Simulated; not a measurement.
# H₂Br+ (singlet): correlated methods under varied settings at distance Br1–H2 = 3.930 Å

What do other methods and options give for H₂Br+ (singlet) at this geometry, and how long do they take?

The runs use an electronic-structure code, Gaussian basis; the settings change from run to run.

24 further runs of the same task are left out: 21 that didn't finish, 3 set aside as unsound or not needed. Runs told in other sessions of the task aren't counted.

### 1 The geometry

The geometry derives from a PBE0/def2-TZVP stationary point (not a proven minimum). One bond is set to the value named and the two fragments are kept rigid. No spin-orbit coupling is included. The filled d shell of Br may be among the frozen orbitals whatever the setting's name suggests.

3 atoms, charge 1, spin multiplicity 1.

Atoms are counted from 1 here; the program's logs count them from 0.

Bond lengths: Br1–H3 1.447 Å.

### 2 CCSD on RHF/6-31G

Input file in.yaml:

```yaml
crystal:
  periodic: [false, false, false]
  atoms:
    - {symbol: Br, position_ang: [0.000000, -0.045732, 0.022075]}
    - {symbol: H, position_ang: [0.000000, 2.670772, -2.817908]}
    - {symbol: H, position_ang: [0.000000, 0.954643, 1.067922]}
basis:
  gaussian: {orbitals: 6-31G}
total_charge: 1
magnetization: {spin_polarized: false}
correlation: {method: ccsd, electrons: all}
```

Started as:

```bash
$ dft run in.yaml --threads 1 --pin off --events-out ev --progress --plain --max-ram 2393MiB
```

Log:

```text
Functional definition: HF
  name "HF"
  cite "Fock, Z. Phys. 61, 126 (1930) doi:10.1007/BF01340294"
  parent pbe
  exchange = exact_x
  correlation = 0
324 factors; integrals over basis functions are off by at most 7.9e-4 eV
mean field evaluation 1: about -70003.2114 eV, gradient 2.3e1 eV
mean field evaluation 2: about -70003.2157 eV, gradient 2.3e1 eV
mean field evaluation 4: about -70005.0878 eV, gradient 2.8e0 eV
mean field evaluation 8: about -70005.1575 eV, gradient 1.3e-3 eV
mean field evaluation 16: about -70005.0871 eV, gradient 2.8e0 eV
mean field -70005.15747942 eV, -2572.6420861687 hartree, gradient 1.4e-6 eV, S^2 0.000000; 2 other end points of the search recorded, 0 dependent functions left out; unrestricted orbitals would lower it
mean field evaluation 32: about -70005.4255 eV, gradient 1.4e1 eV
unrestricted determinant -70007.38750636 eV, -2572.7240381473 hartree, S^2 0.9991
reference -70005.15747942 eV, -2572.6420861687 hartree; 18, 18 occupied and 15, 15 virtual orbitals, 324 factors
second order -6.98358812 eV of doubles, -0.00000000 eV of singles
cycle   1  -6.29894475 eV  change    3.7e-1 eV  update   2.4e-1
cycle   2  -6.91932726 eV  change   -6.2e-1 eV  update   2.0e-1
cycle   3  -6.63779393 eV  change    2.8e-1 eV  update   2.5e-1
cycle   4  -7.29566098 eV  change   -6.6e-1 eV  update   2.5e-1
cycle   5  -6.73170004 eV  change    5.6e-1 eV  update   3.0e-1
cycle   6  -7.73389461 eV  change    -1.0e0 eV  update   3.6e-1
cycle   7  -6.59399443 eV  change     1.1e0 eV  update   4.3e-1
cycle   8  -8.30735826 eV  change    -1.7e0 eV  update   5.7e-1
cycle   9  -5.99554814 eV  change     2.3e0 eV  update   7.4e-1
cycle  10  -8.77959789 eV  change    -2.8e0 eV  update   8.8e-1
cycle  11  -5.67001607 eV  change     3.1e0 eV  update   9.6e-1
cycle  12  -9.06989752 eV  change    -3.4e0 eV  update    1.1e0
cycle  13  -5.18323021 eV  change     3.9e0 eV  update    1.2e0
cycle  14  -9.27877270 eV  change    -4.1e0 eV  update    1.3e0
cycle  15  -4.66802354 eV  change     4.6e0 eV  update    1.4e0
cycle  16  -9.35174532 eV  change    -4.7e0 eV  update    1.5e0
cycle  17  -5.11532485 eV  change     4.2e0 eV  update    1.4e0
cycle  18  -8.80067586 eV  change    -3.7e0 eV  update    1.1e0
cycle  19  -5.99470853 eV  change     2.8e0 eV  update   9.1e-1
cycle  20  -8.57974117 eV  change    -2.6e0 eV  update   8.0e-1
cycle  21  -6.46478974 eV  change     2.1e0 eV  update   6.7e-1
cycle  22  -8.46504233 eV  change    -2.0e0 eV  update   6.1e-1
cycle  23  -6.77883211 eV  change     1.7e0 eV  update   5.2e-1
cycle  24  -8.39939150 eV  change    -1.6e0 eV  update   4.9e-1
cycle  25  -7.00599005 eV  change     1.4e0 eV  update   4.2e-1
cycle  26  -8.35693530 eV  change    -1.4e0 eV  update   4.0e-1
cycle  27  -7.17703132 eV  change     1.2e0 eV  update   3.5e-1
cycle  28  -8.32515802 eV  change    -1.1e0 eV  update   3.4e-1
cycle  29  -7.30892396 eV  change     1.0e0 eV  update   3.0e-1
cycle  30  -8.29809416 eV  change   -9.9e-1 eV  update   2.9e-1
cycle  31  -7.41239301 eV  change    8.9e-1 eV  update   2.6e-1
cycle  32  -8.27310846 eV  change   -8.6e-1 eV  update   2.5e-1
cycle  33  -7.49476831 eV  change    7.8e-1 eV  update   2.3e-1
cycle  34  -8.24921138 eV  change   -7.5e-1 eV  update   2.2e-1
cycle  35  -7.56126351 eV  change    6.9e-1 eV  update   2.0e-1
cycle  36  -8.22616939 eV  change   -6.6e-1 eV  update   1.9e-1
cycle  37  -7.61565884 eV  change    6.1e-1 eV  update   1.7e-1
cycle  38  -8.20405032 eV  change   -5.9e-1 eV  update   1.7e-1
cycle  39  -7.66072232 eV  change    5.4e-1 eV  update   1.6e-1
cycle  40  -8.18300448 eV  change   -5.2e-1 eV  update   1.5e-1
cycle  41  -7.69849533 eV  change    4.8e-1 eV  update   1.4e-1
cycle  42  -8.16317007 eV  change   -4.6e-1 eV  update   1.3e-1
cycle  43  -7.73049426 eV  change    4.3e-1 eV  update   1.2e-1
cycle  44  -8.14464018 eV  change   -4.1e-1 eV  update   1.2e-1
cycle  45  -7.75785555 eV  change    3.9e-1 eV  update   1.1e-1
cycle  46  -8.12745807 eV  change   -3.7e-1 eV  update   1.0e-1
cycle  47  -7.78144000 eV  change    3.5e-1 eV  update   9.8e-2
cycle  48  -8.11162416 eV  change   -3.3e-1 eV  update   9.4e-2
cycle  49  -7.80190768 eV  change    3.1e-1 eV  update   8.8e-2
cycle  50  -8.09710608 eV  change   -3.0e-1 eV  update   8.4e-2
cycle  51  -7.81977177 eV  change    2.8e-1 eV  update   7.9e-2
cycle  52  -8.08384848 eV  change   -2.6e-1 eV  update   7.5e-2
cycle  53  -7.83543699 eV  change    2.5e-1 eV  update   7.0e-2
cycle  54  -8.07178148 eV  change   -2.4e-1 eV  update   6.7e-2
cycle  55  -7.84922715 eV  change    2.2e-1 eV  update   6.3e-2
cycle  56  -8.06082698 eV  change   -2.1e-1 eV  update   6.0e-2
cycle  57  -7.86140511 eV  change    2.0e-1 eV  update   5.7e-2
cycle  58  -8.05090341 eV  change   -1.9e-1 eV  update   5.4e-2
cycle  59  -7.87218710 eV  change    1.8e-1 eV  update   5.1e-2
cycle  60  -7.95959944 eV  change   -8.7e-2 eV  update   4.8e-2
cycle  61  -7.95828664 eV  change    1.3e-3 eV  update   4.9e-4
cycle  62  -7.95563070 eV  change    2.7e-3 eV  update   8.9e-4
cycle  63  -7.96592013 eV  change   -1.0e-2 eV  update   1.7e-3
cycle  64  -7.96408644 eV  change    1.8e-3 eV  update   1.2e-3
cycle  65  -7.96273478 eV  change    1.4e-3 eV  update   6.9e-4
cycle  66  -7.96240085 eV  change    3.3e-4 eV  update   3.1e-4
cycle  67  -7.96223697 eV  change    1.6e-4 eV  update   2.1e-4
cycle  68  -7.96164310 eV  change    5.9e-4 eV  update   1.7e-4
cycle  69  -7.96164361 eV  change   -5.1e-7 eV  update   4.2e-7
WARN: these amplitudes may be one of several solutions (largest doubles amplitude 1.50, level shift 4.17 eV)
Total energy: -70013.11912303 eV, -2572.9346711748 hartree
```

It took 1.3 s on 1 thread of AMD EPYC 9B14, shared host.

From the report: correlation -7.9616 eV; T1 0.149; largest double amplitude 1.50. The report flags that the cluster equations may have other roots.

### 3 MP2 on UHF/def2-TZVP

Edit in.yaml of step 2 so:

```diff
@@ -7,5 +7,5 @@
 basis:
-  gaussian: {orbitals: 6-31G}
+  gaussian: {orbitals: def2-TZVP}
 total_charge: 1
-magnetization: {spin_polarized: false}
-correlation: {method: ccsd, electrons: all}
+magnetization: {spin_polarized: true, initial_magnetization: 0}
+correlation: {method: mp2, electrons: valence}
```

The command is unchanged.

Log:

```text
Functional definition: HF
  name "HF"
  cite "Fock, Z. Phys. 61, 126 (1930) doi:10.1007/BF01340294"
  parent pbe
  exchange = exact_x
  correlation = 0
425 factors; integrals over basis functions are off by at most 7.8e-4 eV
mean field evaluation 1: about -70013.5781 eV, gradient 1.8e1 eV
mean field evaluation 2: about -70013.5807 eV, gradient 1.8e1 eV
mean field evaluation 4: about -70015.3931 eV, gradient 2.1e0 eV
mean field evaluation 8: about -70015.4707 eV, gradient 1.1e-3 eV
mean field evaluation 16: about -70017.0139 eV, gradient 3.4e0 eV
mean field evaluation 32: about -70017.8627 eV, gradient 1.5e-4 eV
mean field evaluation 64: about -70017.8511 eV, gradient 1.0e-1 eV
mean field evaluation 96: about -70017.8617 eV, gradient 5.3e-2 eV
mean field evaluation 128: about -70015.3935 eV, gradient 2.1e0 eV
mean field -70017.86273670 eV, -2573.1089957617 hartree, gradient 9.7e-9 eV, S^2 1.006280; 11 other end points of the search recorded, 0 dependent functions left out
9 core orbitals not correlated: weight in the atoms' cores, before any rotation towards them, 1.000 or more for the frozen orbitals, at most 0.000 for the correlated occupied ones
reference -70017.86273670 eV, -2573.1089957617 hartree; 9, 9 occupied and 42, 42 virtual orbitals, 425 factors
second order -6.71816647 eV of doubles, -0.00000000 eV of singles
Total energy: -70024.58090317 eV, -2573.3558838257 hartree
```

Run time: 1.9 s. Hardware: 1 thread of AMD EPYC 9B14, shared host.

From the report: ⟨S²⟩ of the determinant 1.006 (pure singlet: 0.00). The determinant of MP2 (⟨S²⟩ 1.01) is far from a pure spin state, so its energy mixes those of several spin states; that is harmless only where they are near-degenerate.

### 4 CASSCF(6,7)/6-31G

Input file in.yaml:

```yaml
crystal:
  periodic: [false, false, false]
  atoms:
    - {symbol: Br, position_ang: [0.000000, -0.045732, 0.022075]}
    - {symbol: H, position_ang: [0.000000, 2.670772, -2.817908]}
    - {symbol: H, position_ang: [0.000000, 0.954643, 1.067922]}
basis:
  gaussian: {orbitals: 6-31G, fitting: {mean_field: def2-universal-jkfit}}
total_charge: 1
correlation: {active_space: {window: {electrons: 6, orbitals: 7}, states: [{multiplicity: 1, weights: [1, 0.5, 1]}, {multiplicity: 3, weights: [1]}]}}
scf: {lower_state_search: off}
```

The command is unchanged.

Log:

```text
Functional definition: HF
  name "HF"
  cite "Fock, Z. Phys. 61, 126 (1930) doi:10.1007/BF01340294"
  parent pbe
  exchange = exact_x
  correlation = 0
these checks for a lower state are left out or cut short: stability, starts, cluster_reference, orbital_swaps, neighbouring_geometries, increment
302 factors; integrals over basis functions are off by at most 2.1e-1 eV
mean field evaluation 1: about -70003.2100 eV, gradient 2.3e1 eV
mean field evaluation 2: about -70003.0468 eV, gradient 2.5e1 eV
mean field evaluation 4: about -70005.1509 eV, gradient 7.6e-1 eV
mean field -70005.15446808 eV, -2572.6419755040 hartree, gradient 2.4e-6 eV, S^2 0.000000; 0 other end points of the search recorded, 0 dependent functions left out
reference -70005.15446808 eV, -2572.6419755040 hartree; 18, 18 occupied and 15, 15 virtual orbitals, 302 factors
state -70008.06516892 eV, -2572.7489417870 hartree
state -70008.02865767 eV, -2572.7476000232 hartree
state -70005.54145493 eV, -2572.6561970084 hartree
state -70008.03758378 eV, -2572.7479280517 hartree
Total energy: -70007.33101042 eV, -2572.7219619596 hartree
Checks for a lower state left out: stability, starts, cluster_reference, orbital_swaps, neighbouring_geometries, increment
```

Run time: 2.6 s. Hardware: 1 thread of AMD EPYC 9B14, shared host.

From the report: 1,225 determinants; active occupations (of the averaged states) 1.96, 1.85, 1.42, 0.71, 0.04, 0.01, 0.01.

### 5 CCSDT on UHF/6-31G

Input file in.yaml:

```yaml
crystal:
  periodic: [false, false, false]
  atoms:
    - {symbol: Br, position_ang: [0.000000, -0.045732, 0.022075]}
    - {symbol: H, position_ang: [0.000000, 2.670772, -2.817908]}
    - {symbol: H, position_ang: [0.000000, 0.954643, 1.067922]}
basis:
  gaussian: {orbitals: 6-31G}
total_charge: 1
magnetization: {spin_polarized: true, initial_magnetization: 0}
correlation: {method: ccsdt, electrons: outside_noble_gas}
```

The command is unchanged.

Log:

```text
Functional definition: HF
  name "HF"
  cite "Fock, Z. Phys. 61, 126 (1930) doi:10.1007/BF01340294"
  parent pbe
  exchange = exact_x
  correlation = 0
501 factors; integrals over basis functions are off by at most 4.4e-8 eV
mean field evaluation 1: about -70003.2111 eV, gradient 1.7e1 eV
mean field evaluation 2: about -70003.2167 eV, gradient 1.6e1 eV
mean field evaluation 4: about -70005.0887 eV, gradient 2.0e0 eV
mean field evaluation 8: about -70005.1576 eV, gradient 9.9e-4 eV
mean field evaluation 16: about -70006.6363 eV, gradient 3.1e0 eV
mean field evaluation 32: about -70005.1537 eV, gradient 5.4e-1 eV
mean field evaluation 64: about -70007.3751 eV, gradient 1.0e-6 eV
mean field evaluation 96: about -70007.3876 eV, gradient 6.8e-3 eV
mean field evaluation 128: about -70007.3751 eV, gradient 2.1e-4 eV
mean field evaluation 160: about -70007.3751 eV, gradient 1.1e-2 eV
mean field evaluation 192: about -70004.9099 eV, gradient 9.4e-5 eV
mean field evaluation 224: about -70003.4861 eV, gradient 1.8e0 eV
mean field evaluation 256: about -70007.3876 eV, gradient 6.1e-3 eV
mean field evaluation 288: about -70007.3867 eV, gradient 2.2e-1 eV
mean field evaluation 320: about -70005.2204 eV, gradient 1.2e0 eV
mean field -70007.38763115 eV, -2572.7240427330 hartree, gradient 4.5e-9 eV, S^2 0.999119; 12 other end points of the search recorded, 0 dependent functions left out
determinant -70007.38763115 eV, -2572.7240427330 hartree, with singles and doubles -70008.61353361 eV, -2572.7690938177 hartree
determinant -70007.37506039 eV, -2572.7235807660 hartree, with singles and doubles -70008.59737423 eV, -2572.7684999712 hartree
determinant -70005.15758508 eV, -2572.6420900516 hartree, with singles and doubles -70007.44035494 eV, -2572.7259802966 hartree
determinant -70004.90991854 eV, -2572.6329884740 hartree, with singles and doubles -70007.04690240 eV, -2572.7115211826 hartree
determinant -70007.38763115 eV, -2572.7240427330 hartree, with singles and doubles -70008.63244274 eV, -2572.7697887152 hartree
determinant -70007.37506039 eV, -2572.7235807660 hartree, with singles and doubles -70008.61607055 eV, -2572.7691870485 hartree
determinant -70005.15758508 eV, -2572.6420900516 hartree, with singles and doubles -70007.29588207 eV, -2572.7206710166 hartree
determinant -70004.90991854 eV, -2572.6329884740 hartree, with singles and doubles -70007.04205316 eV, -2572.7113429763 hartree
determinant -70007.38763115 eV, -2572.7240427330 hartree, with singles and doubles -70008.63295638 eV, -2572.7698075912 hartree
determinant -70007.37506039 eV, -2572.7235807660 hartree, with singles and doubles -70008.61602776 eV, -2572.7691854759 hartree
determinant -70005.15758508 eV, -2572.6420900516 hartree, with singles and doubles -70008.50868061 eV, -2572.7652405409 hartree
14 core orbitals not correlated: weight in the atoms' cores, before any rotation towards them, 1.000 or more for the frozen orbitals, at most 0.000 for the correlated occupied ones
reference -70007.38763115 eV, -2572.7240427330 hartree; 4, 4 occupied and 15, 15 virtual orbitals, 501 factors
second order -0.97465279 eV of doubles, -0.00000000 eV of singles
cycle   1  -1.15535700 eV  change   -1.8e-1 eV  update   3.6e-2
cycle   2  -1.25154575 eV  change   -9.6e-2 eV  update   1.5e-2
cycle   3  -1.25540094 eV  change   -3.9e-3 eV  update   4.4e-3
cycle   4  -1.25610618 eV  change   -7.1e-4 eV  update   2.4e-3
cycle   5  -1.25679329 eV  change   -6.9e-4 eV  update   1.1e-3
cycle   6  -1.25668636 eV  change    1.1e-4 eV  update   5.3e-4
cycle   7  -1.25675693 eV  change   -7.1e-5 eV  update   4.8e-4
cycle   8  -1.25674506 eV  change    1.2e-5 eV  update   4.7e-4
cycle   9  -1.25673592 eV  change    9.1e-6 eV  update   4.7e-4
cycle  10  -1.25677972 eV  change   -4.4e-5 eV  update   4.7e-4
cycle  11  -1.25689575 eV  change   -1.2e-4 eV  update   4.7e-4
cycle  12  -1.25735563 eV  change   -4.6e-4 eV  update   4.7e-4
cycle  13  -1.25860243 eV  change   -1.2e-3 eV  update   4.6e-4
cycle  14  -1.26054582 eV  change   -1.9e-3 eV  update   4.4e-4
cycle  15  -1.26466471 eV  change   -4.1e-3 eV  update   4.0e-4
cycle  16  -1.26746301 eV  change   -2.8e-3 eV  update   2.4e-4
cycle  17  -1.26698949 eV  change    4.7e-4 eV  update   1.2e-4
cycle  18  -1.26765016 eV  change   -6.6e-4 eV  update   6.4e-5
cycle  19  -1.26745189 eV  change    2.0e-4 eV  update   3.4e-5
cycle  20  -1.26752424 eV  change   -7.2e-5 eV  update   1.4e-5
cycle  21  -1.26750366 eV  change    2.1e-5 eV  update   9.8e-6
cycle  22  -1.26750918 eV  change   -5.5e-6 eV  update   5.5e-6
cycle  23  -1.26751120 eV  change   -2.0e-6 eV  update   3.2e-6
cycle  24  -1.26750881 eV  change    2.4e-6 eV  update   1.8e-6
cycle  25  -1.26750666 eV  change    2.2e-6 eV  update   1.3e-6
cycle  26  -1.26750472 eV  change    1.9e-6 eV  update   8.5e-7
cycle  27  -1.26750546 eV  change   -7.4e-7 eV  update   3.0e-7
cycle  28  -1.26750595 eV  change   -4.9e-7 eV  update   1.8e-7
cycle  29  -1.26750625 eV  change   -3.1e-7 eV  update   9.4e-8
cycle  30  -1.26750641 eV  change   -1.6e-7 eV  update   8.2e-8
cycle  31  -1.26750627 eV  change    1.5e-7 eV  update   4.6e-8
WARN: these amplitudes may be one of several solutions (largest doubles amplitude 0.71, level shift 0.00 eV)
Total energy: -70008.65513741 eV, -2572.7706227292 hartree
```

Run time: 3.5 s. Hardware: 1 thread of AMD EPYC 9B14, shared host.

From the report: ⟨S²⟩ of the determinant 0.999 (pure singlet: 0.00); correlation -1.2675 eV; T1 0.026; largest double amplitude 0.71. The determinant of CCSDT (⟨S²⟩ 1.00) is far from a pure spin state, so its energy mixes those of several spin states; high orders of coupled cluster remove much of that, low ones don't. The report flags that the cluster equations may have other roots.

### 6 NEVPT2(6,7)/6-31G*

Input file in.yaml:

```yaml
crystal:
  periodic: [false, false, false]
  atoms:
    - {symbol: Br, position_ang: [0.000000, -0.045732, 0.022075]}
    - {symbol: H, position_ang: [0.000000, 2.670772, -2.817908]}
    - {symbol: H, position_ang: [0.000000, 0.954643, 1.067922]}
basis:
  gaussian: {orbitals: "6-31G*"}
total_charge: 1
correlation: {method: sc_nevpt2, electrons: valence, active_space: {window: {electrons: 6, orbitals: 7}}}
```

The command is unchanged.

Log:

```text
Functional definition: HF
  name "HF"
  cite "Fock, Z. Phys. 61, 126 (1930) doi:10.1007/BF01340294"
  parent pbe
  exchange = exact_x
  correlation = 0
396 factors; integrals over basis functions are off by at most 6.5e-4 eV
mean field evaluation 1: about -70004.9016 eV, gradient 2.4e1 eV
mean field evaluation 2: about -70004.9131 eV, gradient 2.4e1 eV
mean field evaluation 4: about -70006.7559 eV, gradient 2.9e0 eV
mean field evaluation 8: about -70006.8347 eV, gradient 4.3e-2 eV
mean field evaluation 16: about -70006.8113 eV, gradient 1.1e0 eV
mean field -70006.83467066 eV, -2572.7037218099 hartree, gradient 4.7e-6 eV, S^2 0.000000; 2 other end points of the search recorded, 0 dependent functions left out; unrestricted orbitals would lower it
reference -70006.83467066 eV, -2572.7037218099 hartree; 18, 18 occupied and 21, 21 virtual orbitals, 396 factors
state -70010.24509684 eV, -2572.8290526605 hartree
state -70010.24509684 eV, -2572.8290526605 hartree; corrected -70015.96694627 eV, -2573.0393267484 hartree
state -70010.11621707 eV, -2572.8243164162 hartree
state -70010.11621707 eV, -2572.8243164162 hartree; corrected -70015.92131000 eV, -2573.0376496466 hartree
state -70010.24509684 eV, -2572.8290526605 hartree; corrected -70015.96694627 eV, -2573.0393267484 hartree
1 active orbitals were swapped for others, from the solution at -70010.11619047 eV, -2572.8243154386 hartree to that at -70010.24504221 eV, -2572.8290506528 hartree; typed "places" are swapped only where nearly empty or full, and so, without "given_window_search", are "orbital_numbers", "shells" and a window whose orbitals a file names under [Active]
Total energy: -70015.96694627 eV, -2573.0393267484 hartree
```

Run time: 6 s. Hardware: 1 thread of AMD EPYC 9B14, shared host.

From the report: 1,225 determinants; active occupations 1.99, 1.96, 1.15, 0.85, 0.03, 0.01, 0.01.

[end of part 1 of 2]
